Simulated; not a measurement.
# HfPbO3: further runs on the relaxed cell

This session takes HfPbO3 and sets out to compute bands, density of states and charges, locate the band edges and the effective masses, compare with the cell as listed and fit an equation of state.

Method: DFT PBE, scalar-relativistic, plane waves, PAW.

1 further run of the same task is left out (set aside as unsound or not needed).

**1. The structure to begin with**

The structure is cubic, space group Pm-3m (No. 221). The conventional cell has a = 4.166 Å, b = 4.166 Å, c = 4.166 Å, α = 90.00°, β = 90.00°, γ = 90.00°. Hf (site symmetry m-3m) has 6 O at 2.08 Å as nearest neighbours. Pb (site symmetry m-3m) is surrounded by 12 O at 2.95 Å. O (site symmetry 4/mmm) is surrounded by 2 Hf at 2.08 Å and 4 Pb at 2.95 Å.

Structure file:

```
Hf Pb O
1.0
     4.16559    0.00000    0.00000
     0.00000    4.16559    0.00000
     0.00000    0.00000    4.16559
Hf Pb O
1 1 3
Direct
  0.50000 0.50000 0.50000
  0.00000 0.00000 0.00000
  0.00000 0.50000 0.50000
  0.50000 0.00000 0.50000
  0.50000 0.50000 0.00000
```

It goes back to an entry of the Materials Project, which need not be the stable form.

This cell was relaxed beforehand with the same method: volume 14.46 Å³/atom, gap on the mesh 2.39 eV.

**2. Electronic structure at the relaxed geometry**

Input file input.yaml:

```yaml
crystal:
  lattice:
    - [4.1655864588, 0.0, 0.0]
    - [0.0, 4.1655864588, 0.0]
    - [0.0, 0.0, 4.1655864588]
  atoms:
    - { symbol: Hf, position: [0.5, 0.5, 0.5] }
    - { symbol: Pb, position: [0.0, 0.0, 0.0] }
    - { symbol: O, position: [0.0, 0.5, 0.5] }
    - { symbol: O, position: [0.5, 0.0, 0.5] }
    - { symbol: O, position: [0.5, 0.5, 0.0] }
basis:
  ecutwfc: 420
kpoints:
  mp_grid: { grid: [8, 8, 8] }
  band_path:
    path:
      - [[0.0, 0.0, 0.0], [0.0, 0.5, 0.0], [0.5, 0.5, 0.0], [0.0, 0.0, 0.0], [0.5, 0.5, 0.5], [0.0, 0.5, 0.0]]
      - [[0.5, 0.5, 0.5], [0.5, 0.5, 0.0]]
    npoints: 14
hamiltonian:
  xc: pbe
scf:
  occupations: { method: gaussian, width: 0.02 }
  n_extra_bands: 12
output:
  forces: true
  stress: true
  eigenvalues: true
  populations: true
  dos: { projected: true, de: 0.02, nscf_kmesh: { grid: [12, 12, 12] } }
  bader: true
  write_density: true
  write_potential: true
  elf: true
  volumetric_format: npy
```

Command:

```console
$ dft run input.yaml --threads 1 --pin off --max-ram 2560MiB --backend cpu --events-out ev --progress --plain --runs-dir out
```

The log of the run:

```text
Warning: RAYON_NUM_THREADS=1 ignored (pool sized by the plan → 1); use --threads N
scf.n_extra_bands = 12 over 29 filled bands (N_el = 58.0): the run solves 41 bands
Engine: dft, x86_64-unknown-linux-gnu
Pseudopotentials: kind: paw
Pseudopotential: Hf, paw, valence charge 26, recommended cutoff 420 eV (normal), Hf.paw
Pseudopotential: Pb, paw, valence charge 14, recommended cutoff 420 eV (normal), Pb.paw
Pseudopotential: O, paw, valence charge 6, recommended cutoff 420 eV (normal), O.paw
Functional definition: PBE
  parameter kappa = 0.804
  parameter beta = 0.06672455060314922
  exchange = pbe_x(kappa = kappa, mu = beta*pi^2/3)
  correlation = pbe_c(beta = beta)
Crystal: 5 atoms, lattice volume = 72.282 Å³
Basis set: ecut = 420 eV, 1365 PW (Γ), exchange–correlation on 60×60×60 points (8 copies of the dense FFT grid, shifted against one another)
Bands: 41, of which v1, the nominal top of the filled ones, is band 29 counted from 1 (28 counted from 0)
Symmetry: 48 space group operations
Space group: Pm-3m (ITA 221), of the structure as read, at distance tolerance 4.2e-5 Å
k-points: 35 of 512
Non-local potential: Hf, projectors of the file, l = 0: 3, l = 1: 2, l = 2: 2, l = 3: 3
Non-local potential: Pb, projectors of the file, l = 0: 2, l = 1: 2, l = 2: 2, l = 3: 2
Non-local potential: O, projectors of the file, l = 0: 2, l = 1: 2, l = 2: 1
PAW form: soft (Blöchl's): semilocal exchange-correlation on the pseudo side does not see the compensation charge
PAW one-centre angular grid: Hf, 590 points (default); XC on 64 Gauss nodes
PAW one-centre angular grid: Pb, 590 points (default); XC on 64 Gauss nodes
PAW one-centre angular grid: O, 110 points (default); XC on 64 Gauss nodes
Initial density: superposition of atomic densities (neutral atoms: chi_scale 0, normalization atom), corrected by the library's trained network
Initial wavefunctions: pseudopotential atomic-orbital guess
Functional: x = pbe(κ = 0.804, μ = 0.2195149727645171), c = pbe(β = 0.06672455060314922)
SCF iter   1: F=—  HF=-29335.023521 eV  |F-HF|=—  |Δ(HF+E_count)|=         —  Δρ=1.86e-3  dr2=5.85e-3  ethr=1.77e-3  ⟨swp⟩=6.1  Hψ=5594  notcnv=0  defer=5
preconditioner: auto → Resta (q_TF=auto, 2.630 Å⁻¹)  ε∞=3.8  [insulator: Δε(μ)=2.427 eV  Ē_g=19.678 eV  σ=0.020 eV  W_gap=1.00  n_scr=26 (ndim 8)  ℏωp=32.7 eV  f_vac=0.007  D(μ)=0.00/eV (n_scr^D=0)  ε∞_Penn≈3.8]
SCF iter   2: F=—  HF=-29335.023319 eV  |F-HF|=—  |Δ(HF+E_count)|=   2.02e-4  Δρ=1.25e-3  dr2=2.83e-3  ethr=1.01e-5  ⟨swp⟩=2.0  Hψ=2230  notcnv=0  defer=184
SCF iter   3: F=—  HF=-29335.022502 eV  |F-HF|=—  |Δ(HF+E_count)|=   8.17e-4  Δρ=3.08e-4  dr2=1.28e-4  ethr=4.89e-6  ⟨swp⟩=2.1  Hψ=2166  notcnv=0  defer=184
SCF iter   4: F=—  HF=-29335.022333 eV  |F-HF|=—  |Δ(HF+E_count)|=   1.69e-4  Δρ=2.54e-4  dr2=2.53e-5  ethr=2.20e-7  ⟨swp⟩=2.0  Hψ=2223  notcnv=0  defer=184
SCF iter   5: F=—  HF=-29335.022371 eV  |F-HF|=—  |Δ(HF+E_count)|=   3.76e-5  Δρ=1.13e-4  dr2=1.09e-5  ethr=4.36e-8  ⟨swp⟩=2.0  Hψ=2247  notcnv=0  defer=184
SCF iter   6: F=—  HF=-29335.022366 eV  |F-HF|=—  |Δ(HF+E_count)|=   4.36e-6  Δρ=2.33e-5  dr2=3.17e-7  ethr=1.88e-8  ⟨swp⟩=2.0  Hψ=1935  notcnv=0  defer=184
SCF iter   7: F=-29335.022366 eV  HF=-29335.022366 eV  |F-HF|=6.05e-9  |Δ(HF+E_count)|=   1.89e-8  Δρ=4.01e-6  dr2=6.97e-9  ethr=1.72e-10  ⟨swp⟩=13.6  Hψ=10235  notcnv=0
SCF 1 converged in 7 iterations: F = -29335.022366 eV  dr2 = 6.97e-9
NSCF: frozen V_eff on 86 k-points
NSCF: frozen V_eff on 84 k-points
SCF converged after 7 iterations
Free energy (F): -29335.022366 eV
Harris-Foulkes:  -29335.022366 eV  (|F-HF|=6.05e-9)
Internal energy: -29335.022366 eV  (E = F + TS)
E sigma→0 (E₀):  -29335.022366 eV
Fermi energy:    12.314932 eV
--- Per-component energies (eV) ---
  E_band       = -85.866729
  E_kinetic    = 1229.829892
  E_local      = -8275.966107  (includes V_loc(G=0)·N_el)
  E_nonlocal   = -748.464709
  E_hartree    = 3700.754298
  E_xc         = -742.667694
  E_vxc        = -681.327126  (∫ρ·V_xc dr)
  E_paw        = -17803.417344  (= ΣΔE_a)
  E_vpaw       = 988.543503  (= ΣTr[D̂ρ^β])
  E_aug_tail   = 0.007539  (compensation charges beyond the density's cutoff)
  E_ewald      = -6695.098241
  E_smearing   = -0.000000  (= −TS)
  E_closure    = 0.000000  (closes the sum)
  Σ components = -29335.022366   (vs F -29335.022366, Δ=0.00e0)
--- Forces (eV/Å), atoms counted from 1 ---
  atom   1  Hf     0.00000000     0.00000000     0.00000000
  atom   2  Pb     0.00000000     0.00000000     0.00000000
  atom   3  O      0.00000000     0.00000000     0.00000000
  atom   4  O      0.00000000    -0.00000000     0.00000000
  atom   5  O      0.00000000     0.00000000     0.00000000
  max |Σ_I F_I| component: 7.91e-29 eV/Å
--- Stress (GPa, compression-positive) ---
        0.041700       0.000000       0.000000
        0.000000       0.041700       0.000000
        0.000000       0.000000       0.041700
  P = ⅓ Tr σ = 0.0417 GPa (0.417 kbar)
--- Band table (eV; the first three rows and the last of 35) ---
  k-point 0: bands = ["-48.7789", "-17.5682", "-17.5682", "-17.5682", "-5.9004", "-5.2626", "-5.2626", "-4.6464", "-4.6464", "-4.6464", "-4.4833", "-4.4833", "1.3545", "1.3545", "1.3545", "1.3908", "1.3908", "1.3908", "1.3912", "4.9068", "8.4704", "8.4704", "8.4704", "10.1886", "10.1886", "10.1886", "10.7162", "10.7162", "10.7162", "15.3547", "15.3547", "15.3547", "17.5262", "17.5262", "17.5262", "19.4361", "19.4361", "20.8425", "20.8425", "21.2221", "27.6814"]
  k-point 1: bands = ["-48.7788", "-17.5879", "-17.5676", "-17.5676", "-5.8342", "-5.2403", "-5.2067", "-4.6492", "-4.6492", "-4.6461", "-4.5068", "-4.4701", "1.3553", "1.3553", "1.3633", "1.3906", "1.3912", "1.3920", "1.3920", "4.7751", "8.5009", "8.5009", "8.5461", "10.0768", "10.0768", "10.1523", "10.3535", "10.6788", "10.6788", "15.3627", "15.6424", "15.6424", "16.6991", "17.4721", "17.4721", "19.4955", "20.0062", "20.9833", "21.1289", "22.0434", "27.0191"]
  k-point 2: bands = ["-48.7786", "-17.6348", "-17.5663", "-17.5663", "-5.6979", "-5.1794", "-5.0530", "-4.6560", "-4.6560", "-4.6455", "-4.5708", "-4.4220", "1.3570", "1.3570", "1.3886", "1.3903", "1.3912", "1.3953", "1.3953", "4.5005", "8.2207", "8.5751", "8.5751", "9.7934", "9.7934", "10.0682", "10.1595", "10.6581", "10.6581", "15.3181", "15.3824", "16.1723", "16.1723", "17.5027", "17.5027", "19.6057", "20.9144", "21.3998", "21.6879", "24.0247", "26.0721"]
  k-point 34: bands = ["-48.7773", "-17.6900", "-17.6900", "-17.6900", "-4.9779", "-4.9779", "-4.9779", "-4.6191", "-4.6191", "-4.0386", "-4.0386", "-4.0386", "1.3852", "1.4073", "1.4073", "1.4073", "1.4816", "1.4816", "1.4816", "5.1933", "6.6793", "6.6793", "6.6793", "6.7288", "7.3330", "7.3330", "11.0951", "11.0951", "11.0951", "16.8156", "16.8156", "16.8156", "19.0347", "19.0347", "19.0347", "21.5886", "21.5886", "21.5886", "24.5952", "24.5952", "24.9900"]
--- Löwdin populations: 5 sites ---
  site symbol       q [e]
     0     Hf     24.6970
     1     Pb     12.9661
     2      O      6.7224
     3      O      6.7224
     4      O      6.7224
  spilling = 0.002927 (of n_electrons = 58.000000)
--- Bader charges: 5 sites ---
  site symbol  charge [e]  shift [e]
     0     Hf      2.6211     0.0063
     1     Pb      1.3419     0.0000
     2      O     -1.3210     0.0021
     3      O     -1.3210     0.0021
     4      O     -1.3210     0.0021
  estimated error of the sums over rays = 4.0e-4 e
```

Wall time 47 s (1 thread of Intel Xeon Platinum 8559C (Emerald Rapids), shared host); peak memory 0.58 GiB.

By site:

```
atom  Löwdin electrons  Bader charge (e)  Bader volume (Å³)
 Hf1             24.70             +2.62                9.9
 Pb2             12.97             +1.34               21.6
  O3              6.72             -1.32               13.6
  O4              6.72             -1.32               13.6
  O5              6.72             -1.32               13.6
```

The Löwdin counts miss 0.17 of the 58 electrons, which the atomic orbitals do not span, so they are no charges.

bands.tsv at the labelled points (eV, zero at the valence-band top; the bands nearest the gap):

```
point  band 26  band 27  band 28  band 29  band 30  band 31  band 32  band 33
    Γ    -0.93    -0.40    -0.40    -0.40     4.24     4.24     4.24     6.41
    X    -1.16    -0.43    -0.43    -0.06     2.39     4.29     5.18     5.18
    M    -1.99    -1.57    -0.98     0.00     4.37     4.44     4.44     6.47
    Γ    -0.93    -0.40    -0.40    -0.40     4.24     4.24     4.24     6.41
    R    -3.79    -0.02    -0.02    -0.02     5.70     5.70     5.70     7.92
    X    -1.16    -0.43    -0.43    -0.06     2.39     4.29     5.18     5.18
    R    -3.79    -0.02    -0.02    -0.02     5.70     5.70     5.70     7.92
    M    -1.99    -1.57    -0.98     0.00     4.37     4.44     4.44     6.47
```

Highest filled and lowest empty level along the path:

```
distance (1/Å)  highest filled (eV)  lowest empty (eV)
          0.00                -0.40               4.24
          0.22                -0.44               4.25
          0.43                -0.46               3.82
          0.65                -0.21               2.60
          0.86                -0.11               2.52
          1.08                -0.41               3.25
          1.29                -0.15               4.07
          1.51                 0.00               4.37
          1.81                -0.26               3.91
          2.12                -0.62               4.14
          2.42                -0.44               4.32
          2.76                -0.56               4.38
          3.13                -0.60               3.37
          3.51                -0.21               4.08
          3.88                -0.02               5.70
          4.19                -0.13               4.79
          4.49                -0.47               3.65
          4.80                -0.17               2.62
          5.00                -0.02               5.67
          5.22                -0.02               5.14
          5.43                -0.01               4.61
          5.65                 0.00               4.39
```

States per cell in windows of 1 eV, from dos.tsv and pdos.tsv (zero at the valence-band top):

| from | to | total | Hf 5d | Pb 6s | Pb 6p | O 2p |
| --- | --- | --- | --- | --- | --- | --- |
| -7 | -6 | 1.33 | 0.09 | 0.99 | 0.01 | 0.17 |
| -6 | -5 | 0.00 | 0.00 | 0.00 | 0.00 | 0.00 |
| -5 | -4 | 0.65 | 0.10 | 0.00 | 0.04 | 0.45 |
| -4 | -3 | 3.44 | 0.62 | 0.03 | 0.24 | 2.37 |
| -3 | -2 | 4.19 | 0.48 | 0.09 | 0.35 | 3.09 |
| -2 | -1 | 3.96 | 0.32 | 0.17 | 0.11 | 3.22 |
| -1 | 0 | 5.74 | 0.09 | 0.15 | 0.09 | 5.27 |
| 0 | 1 | 0.02 | 0.00 | 0.00 | 0.00 | 0.02 |
| 1 | 2 | 0.00 | 0.00 | 0.00 | 0.00 | 0.00 |
| 2 | 3 | 0.10 | 0.00 | 0.00 | 0.07 | 0.01 |
| 3 | 4 | 1.28 | 0.07 | 0.01 | 0.93 | 0.15 |
| 4 | 5 | 2.91 | 0.78 | 0.00 | 1.59 | 0.44 |
| 5 | 6 | 3.19 | 1.01 | 0.00 | 1.51 | 0.59 |
| 6 | 7 | 3.04 | 1.88 | 0.01 | 0.59 | 0.45 |
| 7 | 8 | 1.48 | 0.98 | 0.02 | 0.07 | 0.32 |

A further 39 or so states lie below the table's range.

Density in a lattice plane of the grid's cell (edges 4.17 and 4.17 Å, at 0.500 of the third edge), which holds Hf and O.

Ten even steps from '0' (0.03 e/Å³) to '9' (31.30 e/Å³):
```
000000000011211000000000
000000000001110000000000
000000000000000000000000
000000000000000000000000
000000000000000000000000
000000000000000000000000
000000000011211000000000
110000000134543100000001
211000001257875210000011
221000001368986310000012
211000001257875210000011
110000000134543100000001
000000000011211000000000
000000000000000000000000
000000000000000000000000
000000000000000000000000
000000000000000000000000
000000000001110000000000
000000000011211000000000
000000000012221000000000
```
Columns run along the first of these edges and rows up along the second, over one cell in 24 and 20 even steps from the bottom left corner. Atoms in the plane (fractional): Hf at (0.50, 0.50), O at (0.00, 0.50), O at (0.50, 0.00).

ELF in the same plane.

Values, 12 rows by 12 columns:
```
0.03 0.03 0.09 0.42 0.77 0.79 0.71 0.79 0.77 0.42 0.09 0.03
0.13 0.09 0.07 0.19 0.52 0.69 0.73 0.69 0.52 0.19 0.07 0.09
0.52 0.42 0.19 0.07 0.11 0.19 0.23 0.19 0.11 0.07 0.19 0.42
0.80 0.77 0.52 0.11 0.22 0.58 0.70 0.58 0.22 0.11 0.52 0.77
0.66 0.79 0.69 0.19 0.58 0.83 0.84 0.83 0.58 0.19 0.69 0.79
0.33 0.71 0.73 0.23 0.70 0.84 0.79 0.84 0.70 0.23 0.73 0.71
0.66 0.79 0.69 0.19 0.58 0.83 0.84 0.83 0.58 0.19 0.69 0.79
0.80 0.77 0.52 0.11 0.22 0.58 0.70 0.58 0.22 0.11 0.52 0.77
0.52 0.42 0.19 0.07 0.11 0.19 0.23 0.19 0.11 0.07 0.19 0.42
0.13 0.09 0.07 0.19 0.52 0.69 0.73 0.69 0.52 0.19 0.07 0.09
0.03 0.03 0.09 0.42 0.77 0.79 0.71 0.79 0.77 0.42 0.09 0.03
0.02 0.03 0.13 0.52 0.80 0.66 0.33 0.66 0.80 0.52 0.13 0.03
```
Columns run along the first of these edges and rows up along the second, over one cell in 12 and 12 even steps from the bottom left corner. Atoms in the plane (fractional): Hf at (0.50, 0.50), O at (0.00, 0.50), O at (0.50, 0.00).

Both are smooth fields of the valence electrons: close to the nuclei they are not physical.

Maxima of ELF outside the ion cores: 0.84 in the shell around O, 0.6 Å from O.

**3. Seeking the band edges over the whole zone**

Input file input.yaml:

```yaml
crystal:
  lattice:
    - [4.1655864588, 0.0, 0.0]
    - [0.0, 4.1655864588, 0.0]
    - [0.0, 0.0, 4.1655864588]
  atoms:
    - { symbol: Hf, position: [0.5, 0.5, 0.5] }
    - { symbol: Pb, position: [0.0, 0.0, 0.0] }
    - { symbol: O, position: [0.0, 0.5, 0.5] }
    - { symbol: O, position: [0.5, 0.0, 0.5] }
    - { symbol: O, position: [0.5, 0.5, 0.0] }
basis:
  ecutwfc: 420
kpoints:
  mp_grid: { grid: [8, 8, 8] }
  band_path: { path: [VBM, CBM], npoints: 2 }
hamiltonian:
  xc: pbe
scf:
  occupations: { method: gaussian, width: 0.02 }
output:
  forces: false
  stress: false
  eigenvalues: true
checkpoint:
  read: start.run
  write: ck
  compress: false
  write_wavefunctions: false
  write_every: 100000
```

Command:

```console
$ dft run input.yaml --threads 1 --pin off --max-ram 2560MiB --backend cpu --events-out ev --progress --plain --runs-dir out
```

The log of the run, shortened:

```text
Warning: checkpoint.read: basis.xc_grid differs: saved 2, current 1 (points along each axis for each point of the dense box; where the key is left out runs that use forces, runs that use the stress, dielectric runs by a finite field, finite-displacement phonons, runs of [...]
Warning: RAYON_NUM_THREADS=1 ignored (pool sized by the plan → 1); use --threads N
[...]
Pseudopotentials: kind: paw
Pseudopotential: Hf, paw, valence charge 26, recommended cutoff 420 eV (normal), Hf.paw
Pseudopotential: Pb, paw, valence charge 14, recommended cutoff 420 eV (normal), Pb.paw
Pseudopotential: O, paw, valence charge 6, recommended cutoff 420 eV (normal), O.paw
Functional definition: PBE
[...]
Crystal: 5 atoms, lattice volume = 72.282 Å³
Basis set: ecut = 420 eV, 1365 PW (Γ)
Bands: 35, of which v1, the nominal top of the filled ones, is band 29 counted from 1 (28 counted from 0)
Symmetry: 48 space group operations
Space group: Pm-3m (ITA 221), of the structure as read, at distance tolerance 4.2e-5 Å
k-points: 35 of 512
[...]
SCF iter   1: F=—  HF=-29335.022326 eV  |F-HF|=—  |Δ(HF+E_count)|=         —  Δρ=1.13e-5  dr2=2.34e-8  ethr=1.18e-7  ⟨swp⟩=3.1  Hψ=8210  notcnv=0
[...]
SCF iter   6: F=-29335.022326 eV  HF=-29335.022326 eV  |F-HF|=3.64e-12  |Δ(HF+E_count)|=  7.28e-12  Δρ=3.99e-8  dr2=1.37e-12  ethr=1.00e-12  ⟨swp⟩=1.1  Hψ=2642  notcnv=0
[...]
NSCF: frozen V_eff on 20 k-points
NSCF: frozen V_eff on 20 k-points
NSCF: frozen V_eff on 20 k-points
NSCF: frozen V_eff on 17 k-points
NSCF: frozen V_eff on 10 k-points
NSCF: frozen V_eff on 10 k-points
NSCF: frozen V_eff on 10 k-points
NSCF: frozen V_eff on 10 k-points
NSCF: frozen V_eff on 5 k-points
NSCF: frozen V_eff on 3 k-points
SCF converged after 6 iterations
Free energy (F): -29335.022326 eV
[...]
E sigma→0 (E₀):  -29335.022326 eV
Fermi energy:    12.314950 eV
[...]
--- Band table (eV; the first three rows and the last of 35) ---
[...]
```

Run time: 7.6 s. Hardware: 1 thread of Intel Xeon Platinum 8559C (Emerald Rapids), shared host; peak memory 0.51 GiB.

start.run is the saved state of the run that this one goes on from.

**4. Eigenvalues a small step from each edge**

input.yaml, as its differences from that of step 3:

```diff
@@ -15,3 +15,2 @@
   mp_grid: { grid: [8, 8, 8] }
-  band_path: { path: [VBM, CBM], npoints: 2 }
 hamiltonian:
@@ -24,2 +23,35 @@
   eigenvalues: true
+  eigenstates:
+    kpoints:
+      - [0.0, 0.5, 0.5]
+      - [0.013259474, 0.5, 0.5]
+      - [-0.013259474, 0.5, 0.5]
+      - [0.0, 0.513259474, 0.5]
+      - [0.0, 0.486740526, 0.5]
+      - [0.0, 0.5, 0.513259474]
+      - [0.0, 0.5, 0.486740526]
+      - [0.009375864, 0.509375864, 0.5]
+      - [-0.009375864, 0.490624136, 0.5]
+      - [0.009375864, 0.5, 0.509375864]
+      - [-0.009375864, 0.5, 0.490624136]
+      - [0.0, 0.509375864, 0.509375864]
+      - [0.0, 0.490624136, 0.490624136]
+      - [0.007655361, 0.507655361, 0.507655361]
+      - [-0.007655361, 0.492344639, 0.492344639]
+      - [0.0, 0.0, 0.5]
+      - [0.013259474, 0.0, 0.5]
+      - [-0.013259474, 0.0, 0.5]
+      - [0.0, 0.013259474, 0.5]
+      - [0.0, -0.013259474, 0.5]
+      - [0.0, 0.0, 0.513259474]
+      - [0.0, 0.0, 0.486740526]
+      - [0.009375864, 0.009375864, 0.5]
+      - [-0.009375864, -0.009375864, 0.5]
+      - [0.009375864, 0.0, 0.509375864]
+      - [-0.009375864, 0.0, 0.490624136]
+      - [0.0, 0.009375864, 0.509375864]
+      - [0.0, -0.009375864, 0.490624136]
+      - [0.007655361, 0.007655361, 0.507655361]
+      - [-0.007655361, -0.007655361, 0.492344639]
+    e_range: [-3.893226, 3.893226]
 checkpoint:
```

Command:

```console
$ dft run input.yaml --threads 1 --pin off --max-ram 2560MiB --backend cpu --events-out ev --progress --plain --runs-dir out
```

The log of the run, shortened:

```text
[...]
NSCF: frozen V_eff on 30 k-points
SCF converged after 6 iterations
Free energy (F): -29335.022326 eV
[...]
E sigma→0 (E₀):  -29335.022326 eV
Fermi energy:    12.314950 eV
[...]
--- Band table (eV; the first three rows and the last of 35) ---
[...]
```

Run time: 5.2 s. Hardware: 1 thread of Intel Xeon Platinum 8559C (Emerald Rapids), shared host; peak memory 0.5 GiB.

The search puts the valence top at k = (0.000, 0.500, 0.500) and the conduction bottom at (0.000, 0.000, 0.500), 2.39 eV apart.

Curvature masses (electron masses; step 0.02 1/Å; n/a where the band is flat or the point is no extremum):

```
 carrier  band     x     y     z  [110]  [101]  [011]  [111]
    hole    29  2.84  0.90  0.90   1.51   1.51   0.87   1.21
electron    30  0.34  0.34  0.20   0.34   0.25   0.25   0.28
```

Spin-orbit coupling is left out. 

[end of part 1 of 2]
